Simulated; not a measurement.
# Ta: a line through an energy map

One line of a two-coordinate grid on Ta (Fm-3m, No. 225; 4 atoms in the cell): slide along a2 is varied, at slide along a1 = 0.000.

Program: an electronic-structure code. Level of theory: DFT PBE, scalar-relativistic, plane waves, PAW. These are calculated values, not measurements.

### 1 The structure to begin with

It takes space group Fm-3m (No. 225, cubic). The conventional cell has a = 4.223 Å, b = 4.223 Å, c = 4.223 Å, α = 90.00°, β = 90.00°, γ = 90.00°. Ta (site symmetry m-3m) has 12 Ta at 2.99 Å in its first shell of neighbours.

Coordinates:

```
CELL_PARAMETERS angstrom
0.00000 2.11155 2.11155
2.11155 0.00000 2.11155
2.11155 2.11155 0.00000
ATOMIC_POSITIONS crystal
Ta 0.00000 0.00000 0.00000
```

This cell was relaxed beforehand with the same method: volume 18.83 Å³/atom, gap on the mesh none (metal).

### 2 Plan of the line

Gamma surface: rigid slide across a plane, one fault a cell; the plane is (0 0 1) of the conventional cell.

First coordinate, slide along a1: 12 values from 0.000 to 0.917, periodic. Second coordinate, slide along a2: 12 values from 0.000 to 0.917, periodic.

Nothing else is relaxed (rigid halves, spacing across the cut fixed). Energies count from the perfect crystal. Points are written as (first, second).

The two vectors of the plane (Å): (-2.112, -2.112, 0.000); (2.112, -2.112, 0.000).

### 3 Grid point (0/12, 1/12) of the map's two axes

input.yaml reads:

```yaml
crystal:
  lattice:
    - [-2.1115483479, -2.1115483479, 0.0]
    - [2.1115483479, -2.1115483479, 0.0]
    - [0.1759623623, -0.1759623623, 8.4461933917]
  atoms:
    - { symbol: Ta, position: [0.0, -0.0729166667, 0.875] }
    - { symbol: Ta, position: [0.5, 0.4895833333, 0.125] }
    - { symbol: Ta, position: [0.0, -0.03125, 0.375] }
    - { symbol: Ta, position: [0.5, 0.4479166667, 0.625] }
basis:
  ecutwfc: 420
kpoints:
  mp_grid: { grid: [15, 15, 5] }
hamiltonian:
  xc: pbe
  pseudopotentials: { kind: paw, paw: { folder: soft_1 } }
scf:
  occupations: { method: gaussian, width: 0.15 }
output:
  forces: true
  stress: true
  eigenvalues: true
```

Started as:

```bash
$ dft run input.yaml --threads 2 --pin off --max-ram 4096MiB --backend cpu --events-out ev --progress --plain --runs-dir out
```

Output, shortened:

```text
Warning: RAYON_NUM_THREADS=2 ignored (pool sized by the plan → 2); use --threads N
[...]
Pseudopotentials: kind: paw
Pseudopotential: Ta, paw, valence charge 13, recommended cutoff 420 eV (normal), <dir>
Functional definition: PBE
[...]
Crystal: 4 atoms, lattice volume = 75.317 Å³
Basis set: ecut = 420 eV, 1419 PW (Γ), exchange–correlation on 40×40×120 points (8 copies of the dense FFT grid, shifted against one another)
Bands: 32, of which v1, the nominal top of the filled ones, is band 26 counted from 1 (25 counted from 0)
Symmetry: 4 space group operations
Space group: P21/m (ITA 11), of the structure as read, at distance tolerance 4.2e-5 Å
k-points: 304 of 1125
[...]
SCF iter   1: F=—  HF=-39732.485704 eV  |F-HF|=—  |Δ(HF+E_count)|=         —  Δρ=4.63e-2  dr2=1.63e0  ethr=3.10e-3  ⟨swp⟩=4.1  Hψ=31685  notcnv=0
[...]
SCF iter   7: F=-39731.950990 eV  HF=-39731.950990 eV  |F-HF|=1.00e-9  |Δ(HF+E_count)|=   5.59e-8  Δρ=2.85e-6  dr2=5.17e-9  ethr=1.92e-10  ⟨swp⟩=6.7  Hψ=35432  notcnv=0
[...]
SCF converged after 7 iterations
Free energy (F): -39731.950990 eV
[...]
E sigma→0 (E₀):  -39731.921556 eV
Entropy (-TS):   -0.058866 eV (-14.717 meV/atom)
Fermi energy:    17.945437 eV
[...]
--- Forces (eV/Å), atoms counted from 1 ---
  atom   1  Ta     0.30192079    -0.30192079    -0.03819776
  atom   2  Ta    -0.30192079     0.30192079     0.03819776
  atom   3  Ta     0.05205009    -0.05205009     0.02074021
  atom   4  Ta    -0.05205009     0.05205009    -0.02074021
[...]
--- Stress (GPa, compression-positive) ---
       -0.058864      -0.107401      -1.117401
       -0.107401      -0.058864       1.117401
       -1.117401       1.117401       0.753140
  P = ⅓ Tr σ = 0.2118 GPa (2.118 kbar)
--- Band table (eV; the first three rows and the last of 304) ---
[...]
```

Wall time 28 s (2 threads of Arm Neoverse N1, shared host); peak memory 0.7 GiB.

Energy on the map's scale: 0.09 J/m².

### 4 Point (0/12, 2/12) of the map's two axes

input.yaml reads:

```yaml
crystal:
  lattice:
    - [-2.1115483479, -2.1115483479, 0.0]
    - [2.1115483479, -2.1115483479, 0.0]
    - [0.3519247246, -0.3519247246, 8.4461933917]
  atoms:
    - { symbol: Ta, position: [0.0, -0.1458333333, 0.875] }
    - { symbol: Ta, position: [0.5, 0.4791666667, 0.125] }
    - { symbol: Ta, position: [0.0, -0.0625, 0.375] }
    - { symbol: Ta, position: [0.5, 0.3958333333, 0.625] }
basis:
  ecutwfc: 420
kpoints:
  mp_grid: { grid: [15, 15, 5] }
hamiltonian:
  xc: pbe
  pseudopotentials: { kind: paw, paw: { folder: soft_1 } }
scf:
  occupations: { method: gaussian, width: 0.15 }
output:
  forces: true
  stress: true
  eigenvalues: true
```

Started as:

```bash
$ dft run input.yaml --threads 2 --pin off --max-ram 4096MiB --backend cpu --events-out ev --progress --plain --runs-dir out
```

Output, shortened:

```text
Warning: RAYON_NUM_THREADS=2 ignored (pool sized by the plan → 2); use --threads N
[...]
[... 3 set-up lines as earlier in the session ...]
[...]
Crystal: 4 atoms, lattice volume = 75.317 Å³
Basis set: ecut = 420 eV, 1413 PW (Γ), exchange–correlation on 40×40×120 points (8 copies of the dense FFT grid, shifted against one another)
Bands: 32, of which v1, the nominal top of the filled ones, is band 26 counted from 1 (25 counted from 0)
[... 2 set-up lines as earlier in the session ...]
k-points: 304 of 1125
[...]
SCF iter   1: F=—  HF=-39732.325645 eV  |F-HF|=—  |Δ(HF+E_count)|=         —  Δρ=4.60e-2  dr2=1.72e0  ethr=3.10e-3  ⟨swp⟩=4.1  Hψ=31870  notcnv=0
[...]
SCF iter   7: F=-39731.805118 eV  HF=-39731.805118 eV  |F-HF|=4.32e-9  |Δ(HF+E_count)|=   1.01e-7  Δρ=3.18e-6  dr2=1.01e-8  ethr=1.92e-10  ⟨swp⟩=5.5  Hψ=39503  notcnv=0
[...]
SCF converged after 7 iterations
Free energy (F): -39731.805118 eV
[...]
E sigma→0 (E₀):  -39731.776255 eV
Entropy (-TS):   -0.057727 eV (-14.432 meV/atom)
Fermi energy:    17.944219 eV
[...]
--- Forces (eV/Å), atoms counted from 1 ---
  atom   1  Ta     0.62157288    -0.62157288    -0.25133689
  atom   2  Ta    -0.62157288     0.62157288     0.25133689
  atom   3  Ta     0.09067332    -0.09067332     0.07808619
  atom   4  Ta    -0.09067332     0.09067332    -0.07808619
[...]
--- Stress (GPa, compression-positive) ---
       -0.373028       0.023951      -2.167786
        0.023951      -0.373028       2.167786
       -2.167786       2.167786       3.192603
  P = ⅓ Tr σ = 0.8155 GPa (8.155 kbar)
--- Band table (eV; the first three rows and the last of 304) ---
[...]
```

Wall time 29 s (2 threads of Arm Neoverse N1, shared host); peak memory 0.7 GiB.

That is 0.35 J/m² from the zero.

### 5 Point (0/12, 3/12) of the map's two axes

input.yaml reads:

```yaml
crystal:
  lattice:
    - [-2.1115483479, -2.1115483479, 0.0]
    - [2.1115483479, -2.1115483479, 0.0]
    - [0.527887087, -0.527887087, 8.4461933917]
  atoms:
    - { symbol: Ta, position: [0.0, -0.21875, 0.875] }
    - { symbol: Ta, position: [0.5, 0.46875, 0.125] }
    - { symbol: Ta, position: [0.0, -0.09375, 0.375] }
    - { symbol: Ta, position: [0.5, 0.34375, 0.625] }
basis:
  ecutwfc: 420
kpoints:
  mp_grid: { grid: [15, 15, 5] }
hamiltonian:
  xc: pbe
  pseudopotentials: { kind: paw, paw: { folder: soft_1 } }
scf:
  occupations: { method: gaussian, width: 0.15 }
output:
  forces: true
  stress: true
  eigenvalues: true
  write_density: true
  write_potential: true
  elf: true
  volumetric_format: npy
```

Started as:

```bash
$ dft run input.yaml --threads 2 --pin off --max-ram 4096MiB --backend cpu --events-out ev --progress --plain --runs-dir out
```

Output, shortened:

```text
Warning: RAYON_NUM_THREADS=2 ignored (pool sized by the plan → 2); use --threads N
[...]
[... 3 set-up lines as earlier in the session ...]
[...]
Crystal: 4 atoms, lattice volume = 75.317 Å³
Basis set: ecut = 420 eV, 1429 PW (Γ), exchange–correlation on 40×40×120 points (8 copies of the dense FFT grid, shifted against one another)
Bands: 32, of which v1, the nominal top of the filled ones, is band 26 counted from 1 (25 counted from 0)
[... 2 set-up lines as earlier in the session ...]
k-points: 304 of 1125
[...]
SCF iter   1: F=—  HF=-39732.070309 eV  |F-HF|=—  |Δ(HF+E_count)|=         —  Δρ=4.62e-2  dr2=1.86e0  ethr=3.10e-3  ⟨swp⟩=4.1  Hψ=31885  notcnv=0
[...]
SCF iter   7: F=-39731.554196 eV  HF=-39731.554196 eV  |F-HF|=9.95e-9  |Δ(HF+E_count)|=   3.44e-7  Δρ=5.12e-6  dr2=2.34e-8  ethr=1.92e-10  ⟨swp⟩=9.2  Hψ=65334  notcnv=0
[...]
SCF converged after 7 iterations
Free energy (F): -39731.554196 eV
[...]
E sigma→0 (E₀):  -39731.525907 eV
Entropy (-TS):   -0.056578 eV (-14.145 meV/atom)
Fermi energy:    17.956365 eV
[...]
--- Forces (eV/Å), atoms counted from 1 ---
  atom   1  Ta     0.90630361    -0.90630361    -0.75560193
  atom   2  Ta    -0.90630361     0.90630361     0.75560193
  atom   3  Ta     0.09827196    -0.09827196     0.19455642
  atom   4  Ta    -0.09827196     0.09827196    -0.19455642
[...]
--- Stress (GPa, compression-positive) ---
       -0.442049       1.055471      -3.370033
        1.055471      -0.442049       3.370033
       -3.370033       3.370033       6.733764
  P = ⅓ Tr σ = 1.9499 GPa (19.499 kbar)
--- Band table (eV; the first three rows and the last of 304) ---
[...]
```

It took 39 s on 2 threads of Arm Neoverse N1, shared host; peak memory 0.69 GiB.

Density in a lattice plane of the grid's cell (edges 2.99 and 8.48 Å, at 0.000 of the third edge), which holds Ta.

Ten even steps from ' ' (0.16 e/Å³) to '@' (4.76 e/Å³):
```
..      ..--**==
++      ::%%%%@@
++      ::%%%%@@
::        ::++++
                
                
                
                
                
                
==..      ..--**
@@==      ::%%%%
@@++      ::%%@@
++::        ::**
                
                
                
                
                
                
```
Columns run along the first of these edges and rows up along the second, over one cell in 8 and 20 even steps from the bottom left corner. Atoms in the plane (fractional): Ta at (0.78, 0.88), Ta at (0.91, 0.38).

ELF in the same plane.

Ten even steps from '0' (0.14) to '9' (0.75):
```
31422798
91216926
92325925
51652689
03784101
35666422
54334555
54334456
35666532
02686200
83363289
69131691
59221592
95154169
00477410
23556543
54323456
54334555
34567653
03664210
```
Columns run along the first of these edges and rows up along the second, over one cell in 8 and 20 even steps from the bottom left corner. Atoms in the plane (fractional): Ta at (0.78, 0.88), Ta at (0.91, 0.38).

Both are smooth fields of the valence electrons: close to the nuclei they are not physical.

The highest ELF values outside the cores: 0.69 between the atoms, 1.8 Å from Ta.

On the map this point reads 0.80 J/m².

### 6 Changed: hubbard.sites [{species: Ta, l: d, u_eff: 2.0}], hubbard.double_counting fll

input.yaml, as its differences from that of step 5:

```diff
@@ -17,2 +17,3 @@
   pseudopotentials: { kind: paw, paw: { folder: soft_1 } }
+  hubbard: { sites: [{ species: Ta, l: d, u_eff: 2.0 }], double_counting: fll }
 scf:
@@ -21,7 +22,3 @@
   forces: true
+  eigenvalues: true
   stress: true
-  eigenvalues: true
-  write_density: true
-  write_potential: true
-  elf: true
-  volumetric_format: npy
```

Started as:

```bash
$ dft run input.yaml --threads 2 --pin off --max-ram 4096MiB --backend cpu --events-out ev --progress --plain --runs-dir out
```

Output, shortened:

```text
Warning: RAYON_NUM_THREADS=2 ignored (pool sized by the plan → 2); use --threads N
Ta: projections on atomic orbitals take those of the free atom [Kr 4d10 4f14] 5s2 5p6 5d3 6s2, of charge +0.00 (hamiltonian.pseudopotentials.projection_atoms); the dataset's partial waves leave at most 5.8e-5 of an orbital's norm unspanned inside its sphere
[...]
[... 3 set-up lines as earlier in the session ...]
[...]
Crystal: 4 atoms, lattice volume = 75.317 Å³
Basis set: ecut = 420 eV, 1429 PW (Γ), exchange–correlation on 40×40×120 points (8 copies of the dense FFT grid, shifted against one another)
Bands: 32, of which v1, the nominal top of the filled ones, is band 26 counted from 1 (25 counted from 0)
[... 2 set-up lines as earlier in the session ...]
k-points: 304 of 1125
[...]
SCF iter   1: F=—  HF=-39722.031368 eV  |F-HF|=—  |Δ(HF+E_count)|=         —  Δρ=4.86e-2  dr2=2.05e0  ethr=3.10e-3  ⟨swp⟩=4.1  Hψ=32258  notcnv=0
[...]
SCF iter   7: F=-39722.002815 eV  HF=-39722.002815 eV  |F-HF|=3.48e-8  |Δ(HF+E_count)|=   3.35e-7  Δρ=1.01e-5  dr2=9.18e-8  ethr=1.92e-10  ⟨swp⟩=5.4  Hψ=39930  notcnv=0
[...]
SCF converged after 7 iterations
Free energy (F): -39722.002815 eV
[...]
E sigma→0 (E₀):  -39721.974623 eV
Entropy (-TS):   -0.056385 eV (-14.096 meV/atom)
Fermi energy:    18.093206 eV
[...]
--- Forces (eV/Å), atoms counted from 1 ---
  atom   1  Ta     0.93986967    -0.93986967    -0.79861618
  atom   2  Ta    -0.93986967     0.93986967     0.79861618
  atom   3  Ta     0.11250697    -0.11250697     0.17493562
  atom   4  Ta    -0.11250697     0.11250697    -0.17493562
[...]
--- Stress (GPa, compression-positive) ---
        1.320947       1.437688      -3.383121
        1.437688       1.320947       3.383121
       -3.383121       3.383121       8.670180
  P = ⅓ Tr σ = 3.7707 GPa (37.707 kbar)
--- Band table (eV; the first three rows and the last of 304) ---
[...]
Occupation matrices written to <dir>
```

Run time: 46 s. Hardware: 2 threads of Arm Neoverse N1, shared host; peak memory 1.3 GiB.

| run | ending | energy change | pressure (GPa) | gap (eV) | force (eV/Å) | cycles | time |
| --- | --- | --- | --- | --- | --- | --- | --- |
| step 5 | converged | 0 | 1.9 | 0.00 | 1.49 | 7 | 39 s |
| variant | converged | +2.39 eV/atom (Hubbard term changed: no physical gain or loss) | 3.8 | 0.00 | 1.55 | 7 | 46 s |

Changing the Hubbard U and double counting of the Hubbard term moves the energy by +2.39 eV/atom, and the pressure goes from 1.9 to 3.8 GPa and the largest force goes from 1.49 to 1.55 eV/Å. The U term adds an energy of its own, so the shift says nothing about which run is better.

### 7 Point (0/12, 4/12) of the map's two axes

input.yaml reads:

```yaml
crystal:
  lattice:
    - [-2.1115483479, -2.1115483479, 0.0]
    - [2.1115483479, -2.1115483479, 0.0]
    - [0.7038494493, -0.7038494493, 8.4461933917]
  atoms:
    - { symbol: Ta, position: [0.0, -0.2916666667, 0.875] }
    - { symbol: Ta, position: [0.5, 0.4583333333, 0.125] }
    - { symbol: Ta, position: [0.0, -0.125, 0.375] }
    - { symbol: Ta, position: [0.5, 0.2916666667, 0.625] }
basis:
  ecutwfc: 420
kpoints:
  mp_grid: { grid: [15, 15, 5] }
hamiltonian:
  xc: pbe
  pseudopotentials: { kind: paw, paw: { folder: soft_1 } }
scf:
  occupations: { method: gaussian, width: 0.15 }
output:
  forces: true
  stress: true
  eigenvalues: true
```

Started as:

```bash
$ dft run input.yaml --threads 2 --pin off --max-ram 4096MiB --backend cpu --events-out ev --progress --plain --runs-dir out
```

Output, shortened:

```text
Warning: RAYON_NUM_THREADS=2 ignored (pool sized by the plan → 2); use --threads N
[...]
[... 3 set-up lines as earlier in the session ...]
[...]
Crystal: 4 atoms, lattice volume = 75.317 Å³
Basis set: ecut = 420 eV, 1413 PW (Γ), exchange–correlation on 40×40×120 points (8 copies of the dense FFT grid, shifted against one another)
Bands: 32, of which v1, the nominal top of the filled ones, is band 26 counted from 1 (25 counted from 0)
[... 2 set-up lines as earlier in the session ...]
k-points: 304 of 1125
[...]
SCF iter   1: F=—  HF=-39731.761074 eV  |F-HF|=—  |Δ(HF+E_count)|=         —  Δρ=4.68e-2  dr2=1.99e0  ethr=3.10e-3  ⟨swp⟩=4.1  Hψ=31932  notcnv=0
[...]
SCF iter   7: F=-39731.240361 eV  HF=-39731.240361 eV  |F-HF|=1.38e-8  |Δ(HF+E_count)|=   6.86e-7  Δρ=7.32e-6  dr2=4.21e-8  ethr=1.92e-10  ⟨swp⟩=6.2  Hψ=41823  notcnv=0
[...]
SCF converged after 7 iterations
Free energy (F): -39731.240361 eV
[...]
E sigma→0 (E₀):  -39731.211882 eV
Entropy (-TS):   -0.056959 eV (-14.240 meV/atom)
Fermi energy:    17.978697 eV
[...]
--- Forces (eV/Å), atoms counted from 1 ---
  atom   1  Ta     0.93745957    -0.93745957    -1.48796515
  atom   2  Ta    -0.93745957     0.93745957     1.48796515
  atom   3  Ta     0.07823900    -0.07823900     0.27785898
  atom   4  Ta    -0.07823900     0.07823900    -0.27785898
[...]
--- Stress (GPa, compression-positive) ---
       -0.082423       2.853765      -3.594856
        2.853765      -0.082423       3.594856
       -3.594856       3.594856      10.033466
  P = ⅓ Tr σ = 3.2895 GPa (32.895 kbar)
--- Band table (eV; the first three rows and the last of 304) ---
[...]
```

Wall time 29 s (2 threads of Arm Neoverse N1, shared host); peak memory 0.7 GiB.

Energy on the map's scale: 1.37 J/m².

### 8 The run at (0/12, 6/12) of the map's two axes

input.yaml reads:

```yaml
crystal:
  lattice:
    - [-2.1115483479, -2.1115483479, 0.0]
    - [2.1115483479, -2.1115483479, 0.0]
    - [1.055774174, -1.055774174, 8.4461933917]
  atoms:
    - { symbol: Ta, position: [0.0, -0.4375, 0.875] }
    - { symbol: Ta, position: [0.5, 0.4375, 0.125] }
    - { symbol: Ta, position: [0.0, -0.1875, 0.375] }
    - { symbol: Ta, position: [0.5, 0.1875, 0.625] }
basis:
  ecutwfc: 420
kpoints:
  mp_grid: { grid: [15, 15, 5] }
hamiltonian:
  xc: pbe
  pseudopotentials: { kind: paw, paw: { folder: soft_1 } }
scf:
  occupations: { method: gaussian, width: 0.15 }
output:
  forces: true
  stress: true
  eigenvalues: true
```

Started as:

```bash
$ dft run input.yaml --threads 2 --pin off --max-ram 4096MiB --backend cpu --events-out ev --progress --plain --runs-dir out
```

Output, shortened:

```text
Warning: crystal.symmetry: narrowed to the stabiliser of the k-point mesh — unitary ops 8 → 4; excluded 4 operations that carry a point of the 15×15×5 mesh (shift [0, 0, 0]) off the mesh (the run samples exactly the mesh kpoints.mp_grid names, as under crystal.symmetry.detect: false, and [...]
Warning: RAYON_NUM_THREADS=2 ignored (pool sized by the plan → 2); use --threads N
[...]
[... 3 set-up lines as earlier in the session ...]
[...]
Crystal: 4 atoms, lattice volume = 75.317 Å³
Basis set: ecut = 420 eV, 1421 PW (Γ), exchange–correlation on 40×40×120 points (8 copies of the dense FFT grid, shifted against one another)
Bands: 32, of which v1, the nominal top of the filled ones, is band 26 counted from 1 (25 counted from 0)
[... 1 set-up line as earlier in the session ...]
k-points: 304 of 1125
[...]
SCF iter   1: F=—  HF=-39731.407398 eV  |F-HF|=—  |Δ(HF+E_count)|=         —  Δρ=4.82e-2  dr2=2.11e0  ethr=3.10e-3  ⟨swp⟩=4.1  Hψ=31810  notcnv=0
[...]
SCF iter   8: F=-39730.865885 eV  HF=-39730.865885 eV  |F-HF|=2.25e-9  |Δ(HF+E_count)|=   5.17e-9  Δρ=1.70e-6  dr2=3.91e-9  ethr=1.92e-10  ⟨swp⟩=3.9  Hψ=27953  notcnv=0
[...]
SCF converged after 8 iterations
Free energy (F): -39730.865885 eV
[...]
E sigma→0 (E₀):  -39730.838631 eV
Entropy (-TS):   -0.054509 eV (-13.627 meV/atom)
Fermi energy:    17.998389 eV
[...]
--- Forces (eV/Å), atoms counted from 1 ---
  atom   1  Ta    -0.00016045     0.00016045    -2.43025159
  atom   2  Ta     0.00016045    -0.00016045     2.43025159
  atom   3  Ta    -0.00018514     0.00018514     0.31812889
  atom   4  Ta     0.00018514    -0.00018514    -0.31812889
[...]
--- Stress (GPa, compression-positive) ---
        0.702946       5.632764       0.004574
        5.632764       0.702946      -0.004574
        0.004574      -0.004574      13.369412
  P = ⅓ Tr σ = 4.9251 GPa (49.251 kbar)
--- Band table (eV; the first three rows and the last of 304) ---
[...]
```

Run time: 33 s. Hardware: 2 threads of Arm Neoverse N1, shared host; peak memory 0.7 GiB.

Energy on the map's scale: 2.04 J/m².

### 9 Results

```
slide along a2  step  energy (J/m²)  slope (J/m² per unit fraction)  pressure (GPa)  largest force on an atom (eV/Å)
         0.000     –           0.00                             0.0            0.04                             0.00
         0.083     3           0.09                             2.1            0.21                             0.43
         0.167     4           0.35                             4.3            0.82                             0.91
         0.250     5           0.80                             6.4            1.95                             1.49
         0.333     7           1.37                             6.7            3.29                             1.99
         0.417     –           1.84                             4.4            4.40                             2.30
         0.500     8           2.04                             0.0            4.92                             2.43
         0.583     –           1.84                            −4.4            4.40                             2.30
         0.667     –           1.37                            −6.7            3.29                             1.99
         0.750     –           0.80                            −6.4            1.95                             1.49
         0.833     –           0.35                            −4.3            0.82                             0.91
         0.917     –           0.09                            −2.1            0.21                             0.43
```

Energies count from the perfect crystal. Rows without a step come from runs not printed here or follow by symmetry. Slopes come from the forces (and the stress, where the cell changes), not from differences of energies.

| run | outcome |
| --- | --- |
| step 6, run with hubbard.sites [{species: Ta, l: d, u_eff: 2.0}], hubbard.double_counting fll (against step 5) | +2.39 eV/atom; the pressure goes from 1.9 to 3.8 GPa; the largest force goes from 1.49 to 1.55 eV/Å |

**Reading.** The lowest point computed on the line is at 0.000, 0.00 J/m² from the zero. The highest point computed, at 0.500, lies 2.04 J/m² above the lowest. This is one cut through a surface in two coordinates; it holds the lowest point sampled, which need not be a minimum. Spin-orbit coupling is left out for Ta.
